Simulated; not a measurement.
# An interface of Pt on ZnO

The task, for ZnO: build the interface, and read its line-up and energy.

The COD entry's cell or inner coordinates are ideal or old and differ from later refinements, so a difference from it is no clean test against experiment.

Method: DFT PBE, scalar-relativistic, plane waves, PAW.

3 further runs of the same task are left out: 3 set aside as unsound or not needed.

## (1) The structure to begin with

It takes space group P6_3mc (No. 186, hexagonal). Conventional cell: a = 3.279 Å, b = 3.279 Å, c = 5.293 Å, α = 90.00°, β = 90.00°, γ = 120.00°. Around Zn (site symmetry 3m) lie 4 O at 2.00 to 2.01 Å. O (site symmetry 3m) has 4 Zn at 2.00 to 2.01 Å as nearest neighbours.

Structure file:

```cif
data_structure
_symmetry_space_group_name_H-M 'P 1'
_symmetry_Int_Tables_number 1
_cell_length_a 3.2795
_cell_length_b 3.2795
_cell_length_c 5.2931
_cell_angle_alpha 90.000
_cell_angle_beta 90.000
_cell_angle_gamma 120.000
_cell_volume 49.30
loop_
_atom_site_label
_atom_site_type_symbol
_atom_site_fract_x
_atom_site_fract_y
_atom_site_fract_z
_atom_site_occupancy
Zn1 Zn 0.33333 0.66667 0.00150 1
Zn2 Zn 0.66667 0.33333 0.50150 1
O1 O 0.33333 0.66667 0.38060 1
O2 O 0.66667 0.33333 0.88060 1
```

This cell was relaxed beforehand with the same method: volume 12.33 Å³/atom, gap on the mesh 0.74 eV.

## (2) Building the stack

12 atoms of Pt (111) lie on 24 atoms of ZnO (001), with vacuum above and below. The planes that meet are Zn and Pt. The film is shifted by (0.5, 0.5) of the plane's vectors.

The stack as built. Layers, bottom to top:

| plane | atoms per cell | height over the lowest (Å) |
| --- | --- | --- |
| 1 | O3 | 0.00 |
| 2 | Zn3 | 0.64 |
| 3 | O3 | 2.65 |
| 4 | Zn3 | 3.29 |
| 5 | O3 | 5.29 |
| 6 | Zn3 | 5.93 |
| 7 | O3 | 7.94 |
| 8 | Zn3 | 8.58 |
| 9 | Pt4 | 11.22 |
| 10 | Pt4 | 13.48 |
| 11 | Pt4 | 15.74 |

## (3) Relaxing the stack

Input file input.yaml:

```yaml
crystal:
  lattice:
    - [5.680217882, 0.0, 0.0]
    - [-2.840108941, 4.9192129848, 0.0]
    - [0.0, 0.0, 30.7430190997]
  atoms:
    - { symbol: O, position: [0.3333333333, 0.3333333333, 0.2439578226] }
    - { symbol: O, position: [0.6666666667, 0.0, 0.2439578226] }
    - { symbol: O, position: [0.0, 0.6666666667, 0.2439578226] }
    - { symbol: Zn, position: [0.0, 0.3333333333, 0.2647745135] }
    - { symbol: Zn, position: [0.3333333333, 0.0, 0.2647745135] }
    - { symbol: Zn, position: [0.6666666667, 0.6666666667, 0.2647745135] }
    - { symbol: O, position: [0.0, 0.3333333333, 0.3300445281] }
    - { symbol: O, position: [0.3333333333, 0.0, 0.3300445281] }
    - { symbol: O, position: [0.6666666667, 0.6666666667, 0.3300445281] }
    - { symbol: Zn, position: [0.3333333333, 0.3333333333, 0.350861219] }
    - { symbol: Zn, position: [0.6666666667, 0.0, 0.350861219] }
    - { symbol: Zn, position: [0.0, 0.6666666667, 0.350861219] }
    - { symbol: O, position: [0.3333333333, 0.3333333333, 0.4161312336] }
    - { symbol: O, position: [0.6666666667, 0.0, 0.4161312336] }
    - { symbol: O, position: [0.0, 0.6666666667, 0.4161312336] }
    - { symbol: Zn, position: [0.0, 0.3333333333, 0.4369479245] }
    - { symbol: Zn, position: [0.3333333333, 0.0, 0.4369479245] }
    - { symbol: Zn, position: [0.6666666667, 0.6666666667, 0.4369479245] }
    - { symbol: O, position: [0.0, 0.3333333333, 0.502217939] }
    - { symbol: O, position: [0.3333333333, 0.0, 0.502217939] }
    - { symbol: O, position: [0.6666666667, 0.6666666667, 0.502217939] }
    - { symbol: Zn, position: [0.3333333333, 0.3333333333, 0.52303463] }
    - { symbol: Zn, position: [0.6666666667, 0.0, 0.52303463] }
    - { symbol: Zn, position: [0.0, 0.6666666667, 0.52303463] }
    - { symbol: Pt, position: [0.5, 0.1666666667, 0.6089077835] }
    - { symbol: Pt, position: [0.0, 0.1666666667, 0.6089077835] }
    - { symbol: Pt, position: [0.5, 0.6666666667, 0.6089077835] }
    - { symbol: Pt, position: [0.0, 0.6666666667, 0.6089077835] }
    - { symbol: Pt, position: [0.3332942361, 0.3333724305, 0.6824749805] }
    - { symbol: Pt, position: [0.8332942361, 0.3333724305, 0.6824749805] }
    - { symbol: Pt, position: [0.3332942361, 0.8333724305, 0.6824749805] }
    - { symbol: Pt, position: [0.8332942361, 0.8333724305, 0.6824749805] }
    - { symbol: Pt, position: [0.1665884723, 0.5000781944, 0.7560421774] }
    - { symbol: Pt, position: [0.6665884723, 0.5000781944, 0.7560421774] }
    - { symbol: Pt, position: [0.1665884723, 7.81944e-05, 0.7560421774] }
    - { symbol: Pt, position: [0.6665884723, 7.81944e-05, 0.7560421774] }
basis:
  ecutwfc: 420
kpoints:
  mp_grid: { grid: [6, 6, 1] }
hamiltonian:
  xc: pbe
scf:
  occupations: { method: gaussian, width: 0.1 }
output:
  forces: true
  eigenvalues: true
  populations: true
  write_density: true
  write_potential: true
  elf: true
  volumetric_format: npy
relax:
  adjacent_minimum: "off"
  f_tol: 0.03
  max_steps: 70
efield:
  axis: 3
  dipole_correction: true
  ramp_width: 0.04
```

The run is started by

```console
> dft run input.yaml --threads 8 --pin off --max-ram 20480MiB --backend cpu --events-out ev --progress --plain --runs-dir out
```

Standard output:

```text
Warning: RAYON_NUM_THREADS=8 ignored (pool sized by the plan → 8); use --threads N
Engine: dft, x86_64-unknown-linux-gnu
Pseudopotentials: kind: paw
Pseudopotential: O, paw, valence charge 6, recommended cutoff 420 eV (normal), O.paw
Pseudopotential: Zn, paw, valence charge 12, recommended cutoff 420 eV (normal), Zn.paw
Pseudopotential: Pt, paw, valence charge 18, recommended cutoff 420 eV (normal), Pt.paw
Functional definition: PBE
  parameter kappa = 0.804
  parameter beta = 0.06672455060314922
  exchange = pbe_x(kappa = kappa, mu = beta*pi^2/3)
  correlation = pbe_c(beta = beta)
Crystal: 36 atoms, lattice volume = 859.028 Å³
Basis set: ecut = 420 eV, 16843 PW (Γ), exchange–correlation on 80×80×432 points (8 copies of the dense FFT grid, shifted against one another)
Bands: 260, of which v1, the nominal top of the filled ones, is band 216 counted from 1 (215 counted from 0)
Symmetry: 1 space group operations
Space group: P1 (ITA 1), of the structure as read, at distance tolerance 9.5e-5 Å
k-points: 20 of 36 (time reversal used)
Non-local potential: O, projectors of the file, l = 0: 2, l = 1: 2, l = 2: 1
Non-local potential: Zn, projectors of the file, l = 0: 2, l = 1: 2, l = 2: 3, l = 3: 1
Non-local potential: Pt, projectors of the file, l = 0: 3, l = 1: 2, l = 2: 2, l = 3: 1
PAW form: soft (Blöchl's): semilocal exchange-correlation on the pseudo side does not see the compensation charge
PAW one-centre angular grid: O, 110 points (default); XC on 64 Gauss nodes
PAW one-centre angular grid: Zn, 590 points (default); XC on 64 Gauss nodes
PAW one-centre angular grid: Pt, 590 points (default); XC on 64 Gauss nodes
Initial density: superposition of atomic densities (neutral atoms: chi_scale 0, normalization atom), corrected by the library's trained network
Initial wavefunctions: pseudopotential atomic-orbital guess
Functional: x = pbe(κ = 0.804, μ = 0.2195149727645171), c = pbe(β = 0.06672455060314922)
SCF iter   1: F=—  HF=-196910.993936 eV  |F-HF|=—  |Δ(HF+E_count)|=         —  Δρ=1.76e-2  dr2=4.58e1  ethr=1.77e-3  p=0.305 e·Å  D=6.43e-2 V/Å  ΔV_dip=-1.98 eV  dr2_dipole=3.18e1  V_vac-E_F(+/−)=5.33/7.30 eV  ⟨swp⟩=7.0  Hψ=21947  notcnv=0  defer=438
efield: sawtooth ramp at fractional position 0.9800 (placed from the atoms, in the widest stretch of the axis that holds none; the zero of the levels goes with the place), width 0.0400; the density the first Hamiltonian is built on has a dipole p = 0.305 e·Å; the dipole correction subtracts the counter field D = 6.43e-2 V/Å, which shifts the + side's vacuum level by -1.98 eV against the − side's; the planar-averaged density in the ramp window peaks in size at 5.7e-5 e/Å³
preconditioner: auto → LDOS  [metal: Δε(μ)=0.018 eV  Ē_g=9.944 eV  σ=0.100 eV  W_gap=0.10  n_scr=202 (ndim 8)  ℏωp=23.2 eV  f_vac=0.400  D(μ)=22.73/eV (n_scr^D=122)  β→1.0]
SCF iter   2: F=—  HF=-198673.588945 eV  |F-HF|=—  |Δ(HF+E_count)|=    1.76e3  Δρ=1.01e0  dr2=1.51e5  ethr=1.77e-3  p=5.968 e·Å  D=1.26e0 V/Å  ΔV_dip=-38.65 eV  dr2_dipole=1.63e5  V_vac-E_F(+/−)=-8.05/30.60 eV  ⟨swp⟩=34.8  Hψ=65372  notcnv=0  defer=780  recentre
SCF iter   3: F=—  HF=-196910.910653 eV  |F-HF|=—  |Δ(HF+E_count)|=    1.76e3  Δρ=2.94e-2  dr2=7.42e1  ethr=1.77e-3  p=0.425 e·Å  D=8.95e-2 V/Å  ΔV_dip=-2.75 eV  dr2_dipole=6.75e1  V_vac-E_F(+/−)=5.28/8.03 eV  ⟨swp⟩=15.2  Hψ=63999  notcnv=0  defer=699
SCF iter   4: F=—  HF=-196910.471874 eV  |F-HF|=—  |Δ(HF+E_count)|=   4.39e-1  Δρ=9.68e-3  dr2=1.90e1  ethr=1.77e-3  p=0.297 e·Å  D=6.25e-2 V/Å  ΔV_dip=-1.92 eV  dr2_dipole=1.39e1  V_vac-E_F(+/−)=5.73/7.66 eV  ⟨swp⟩=4.8  Hψ=7937  notcnv=0  defer=675
SCF iter   5: F=—  HF=-196910.395242 eV  |F-HF|=—  |Δ(HF+E_count)|=   7.66e-2  Δρ=1.15e-2  dr2=5.60e0  ethr=1.77e-3  p=0.273 e·Å  D=5.76e-2 V/Å  ΔV_dip=-1.77 eV  dr2_dipole=4.09e0  V_vac-E_F(+/−)=6.30/8.08 eV  ⟨swp⟩=2.3  Hψ=6637  notcnv=0  defer=666
[... 82 lines left out ...]
  atom  34  Pt    -0.00105718    -0.00221067     0.00098824
  atom  35  Pt    -0.00135146     0.00202010     0.00099185
  atom  36  Pt     0.00003515    -0.00001739    -0.00472794
  max |Σ_I F_I| component: 1.83e-5 eV/Å
--- Band table (eV; the first three rows and the last of 20) ---
[... 4 lines left out ...]
--- Relaxed structure (6 steps of the walk, 6 accepted, 0 SCFs on fresh bases) ---
  F+E_penalty+E_count = -196911.08591875 eV   max|allowed force component| = 2.712e-2 eV/Å
  atoms:
    - { symbol: O, position: [0.3333291452462406, 0.33333823636065407, 0.25482526527971067] }
    - { symbol: O, position: [0.6666618091955976, 4.565575726661556e-6, 0.2548334163221211] }
    - { symbol: O, position: [-4.48743156505893e-6, 0.6666713337579419, 0.25429533169313284] }
    - { symbol: Zn, position: [1.6504904359337935e-6, 0.33380726762942925, 0.2644209592347193] }
    - { symbol: Zn, position: [0.33285945180288457, -0.0004584042061815442, 0.26442099213478426] }
    - { symbol: Zn, position: [0.6671253568082078, 0.6666652872081789, 0.2644209948837377] }
    - { symbol: O, position: [6.3519496825981125e-6, 0.33441207955057856, 0.33441961523477354] }
    - { symbol: O, position: [0.3322547743702338, -0.001057935576178872, 0.3344196248634404] }
    - { symbol: O, position: [0.6677248014146545, 0.6666605296641884, 0.334419644339969] }
    - { symbol: Zn, position: [0.33332862016087245, 0.33333823820417013, 0.35043987591939174] }
    - { symbol: Zn, position: [0.6666619697675608, 4.952554735121908e-6, 0.3504315536527478] }
    - { symbol: Zn, position: [-4.6619909070955146e-6, 0.6666715230926074, 0.35144641287794803] }
    - { symbol: O, position: [0.3333282296181863, 0.3333387678669452, 0.4178138360928867] }
    - { symbol: O, position: [0.6666615425926645, 5.526026614291224e-6, 0.4178035636459072] }
    - { symbol: O, position: [-4.995935600438095e-6, 0.666671927429906, 0.4192992196947807] }
    - { symbol: Zn, position: [-3.3457750871074277e-5, 0.3302071694505693, 0.4366401642297537] }
    - { symbol: Zn, position: [0.3364595364799258, 0.0031085143563539075, 0.43664009831717443] }
    - { symbol: Zn, position: [0.6635586160337554, 0.6667005660729899, 0.4366400580913946] }
    - { symbol: O, position: [-3.9144265848833903e-5, 0.328767267182, 0.5032327682361099] }
    - { symbol: O, position: [0.3378989334983036, 0.004544861372088144, 0.5032325870116692] }
    - { symbol: O, position: [0.6621226541022928, 0.6667066232658678, 0.5032324034123487] }
    - { symbol: Zn, position: [0.33332834090621616, 0.3333405519151901, 0.5270035149451816] }
    - { symbol: Zn, position: [0.6666597835832333, 5.941565836902203e-6, 0.527128227916381] }
    - { symbol: Zn, position: [-5.853405999456385e-6, 0.6666725972845997, 0.5196641466022187] }
    - { symbol: Pt, position: [0.5021376629184243, 0.16922702965987074, 0.6023962100915563] }
    - { symbol: Pt, position: [0.0003931741255998461, 0.1645292356901257, 0.6023961531742602] }
    - { symbol: Pt, position: [0.4974378327263459, 0.6662707655452668, 0.6023965039133081] }
    - { symbol: Pt, position: [-1.1583623046818037e-5, 0.666677378689003, 0.6048099953031854] }
    - { symbol: Pt, position: [0.3333059499737496, 0.33335929007107773, 0.677415417964059] }
    - { symbol: Pt, position: [0.832146306111368, 0.33154669932665853, 0.6780468539221929] }
    - { symbol: Pt, position: [0.335119744714933, 0.8340140478351941, 0.6780468981656157] }
    - { symbol: Pt, position: [0.8326521659084553, 0.8345199580212415, 0.6780466363440014] }
    - { symbol: Pt, position: [0.16610808900808172, 0.49911963048466707, 0.7521989526187364] }
    - { symbol: Pt, position: [0.6661965249772739, 0.5005573879267717, 0.7521987886242116] }
    - { symbol: Pt, position: [0.16754811100756348, 0.00047121612272697734, 0.7521986968447125] }
    - { symbol: Pt, position: [0.666617888511094, 4.853942258437917e-5, 0.7523338149018749] }
--- Löwdin populations: 36 sites ---
  site symbol       q [e]
     0      O      7.1590
     1      O      7.1590
     2      O      7.1569
     3     Zn     10.4836
     4     Zn     10.4836
     5     Zn     10.4836
     6      O      7.2187
     7      O      7.2187
     8      O      7.2187
     9     Zn     10.5600
    10     Zn     10.5601
    11     Zn     10.5618
    12      O      7.2366
    13      O      7.2367
    14      O      7.2346
    15     Zn     10.5736
    16     Zn     10.5736
    17     Zn     10.5736
    18      O      7.2111
    19      O      7.2111
    20      O      7.2111
    21     Zn     10.6838
    22     Zn     10.6848
    23     Zn     10.6604
    24     Pt     18.0192
    25     Pt     18.0192
    26     Pt     18.0193
    27     Pt     18.0247
    28     Pt     17.8121
    29     Pt     17.8074
    30     Pt     17.8074
    31     Pt     17.8074
    32     Pt     17.9181
    33     Pt     17.9181
    34     Pt     17.9181
    35     Pt     17.9144
  spilling = 0.008472 (of n_electrons = 432.000000)
```

Run time: 6.4 min. Hardware: 8 threads of Intel Xeon 6975P-C (Granite Rapids), shared host; peak memory 9 GiB.

Relaxation path:

```
step  E - E(step 1) (eV/cell)  largest force component (eV/Å)
   1                   0.0000                          1.4055
   2                  -0.5190                          0.9753
   3                  -0.8426                          0.3517
   4                  -0.9159                          0.0981
   5                  -0.9215                          0.0323
   6                  -0.9220                          0.0271
```

Step 1 is the start.

A dipole layer in the vacuum cancels the field that periodic copies would set up if the slab's two faces differ.

This gives work function 5.81 eV (top face), 6.84 eV (bottom face); dipole along +c 0.159 e·Å per cell.

Plane-averaged electrostatic potential energy of an electron across the slab, counted from the Fermi level:

(z (Å), V (eV)): (1.99, 6.84), (2.56, 6.84), (3.13, 6.84), (3.70, 6.84), (4.27, 6.84), (4.84, 6.84), (5.41, 6.83), (5.98, 6.77), (6.55, 6.41), (6.83, 5.73), (7.40, -2.21), (7.97, -11.96), (8.54, -3.94), (9.11, 3.57), (9.68, 2.68), (10.25, -8.48), (10.82, -8.46), (11.39, -1.33), (11.96, 3.67), (12.52, -2.01), (13.09, -10.23), (13.66, -5.96), (14.23, 1.15), (14.80, 2.93), (15.37, -5.96), (15.66, -9.25), (16.23, -6.98), (16.79, -1.08), (17.36, 1.96), (17.93, -9.40), (18.50, -22.58), (19.07, -12.00), (19.64, 0.32), (20.21, -9.02), (20.78, -22.69), (21.35, -13.05), (21.92, 0.20), (22.49, -8.43), (23.06, -22.41), (23.63, -12.78), (24.20, 2.16), (24.48, 4.21), (25.05, 5.50), (25.62, 5.75), (26.19, 5.80), (26.76, 5.81), (27.33, 5.81), (27.90, 5.81), (28.47, 5.81), (29.04, 5.81)

Per atom:

| atom | Löwdin electrons |
| --- | --- |
| O1 | 7.16 |
| O2 | 7.16 |
| O3 | 7.16 |
| Zn4 | 10.48 |
| Zn5 | 10.48 |
| Zn6 | 10.48 |
| O7 | 7.22 |
| O8 | 7.22 |
| O9 | 7.22 |
| Zn10 | 10.56 |
| Zn11 | 10.56 |
| Zn12 | 10.56 |
| O13 | 7.24 |
| O14 | 7.24 |
| O15 | 7.23 |
| Zn16 | 10.57 |
| Zn17 | 10.57 |
| Zn18 | 10.57 |
| O19 | 7.21 |
| O20 | 7.21 |
| O21 | 7.21 |
| Zn22 | 10.68 |
| Zn23 | 10.68 |
| Zn24 | 10.66 |
| Pt25 | 18.02 |
| Pt26 | 18.02 |
| Pt27 | 18.02 |
| Pt28 | 18.02 |
| Pt29 | 17.81 |
| Pt30 | 17.81 |
| Pt31 | 17.81 |
| Pt32 | 17.81 |
| Pt33 | 17.92 |
| Pt34 | 17.92 |
| Pt35 | 17.92 |
| Pt36 | 17.91 |

The Löwdin counts miss 3.66 of the 432 electrons, which the atomic orbitals do not span, so they are no charges.

Density in a lattice plane of the grid's cell (edges 5.68 and 30.74 Å, at 0.000 of the third edge), which holds O and Zn and Pt.

Ten even steps from '0' (-0.01 e/Å³) to '9' (40.73 e/Å³):
```
000000
000000
000000
000000
020020
000000
000000
000000
000000
001000
002000
000000
000090
000000
001010
000000
000000
000000
000000
000000
```
Columns run along the first of these edges and rows up along the second, over one cell in 6 and 20 even steps from the bottom left corner. Atoms in the plane (fractional): O at (0.67, 0.25), Zn at (0.33, 0.26), O at (0.33, 0.33), Zn at (0.67, 0.35), O at (0.67, 0.42), Zn at (0.34, 0.44), O at (0.34, 0.50), Zn at (0.67, 0.53), Pt at (0.17, 0.75), Pt at (0.67, 0.75).

ELF in the same plane.

Ten even steps from ' ' (0.00) to '@' (0.81):
```
            
            
            
..::::..::..
==%%====%%==
--::----::--
::..::::..::
==--====--==
..    ......
  **==**::..
  ::  ..**..
    ..==@@==
  ++@@::  ::
  ..::....  
  ..  ==++**
        ::  
            
            
            
            
```
Columns run along the first of these edges and rows up along the second, over one cell in 6 and 20 even steps from the bottom left corner. Atoms in the plane (fractional): O at (0.67, 0.25), Zn at (0.33, 0.26), O at (0.33, 0.33), Zn at (0.67, 0.35), O at (0.67, 0.42), Zn at (0.34, 0.44), O at (0.34, 0.50), Zn at (0.67, 0.53), Pt at (0.17, 0.75), Pt at (0.67, 0.75).

Both are smooth fields of the valence electrons: close to the nuclei they are not physical.

Outside the cores ELF peaks at 0.87 beside O, off the lines to its neighbours, 0.6 Å from O; 0.84 in the shell around O, 0.6 Å from O; 0.83 on the O–Zn line, 0.7 Å from O.

[end of part 1 of 2]
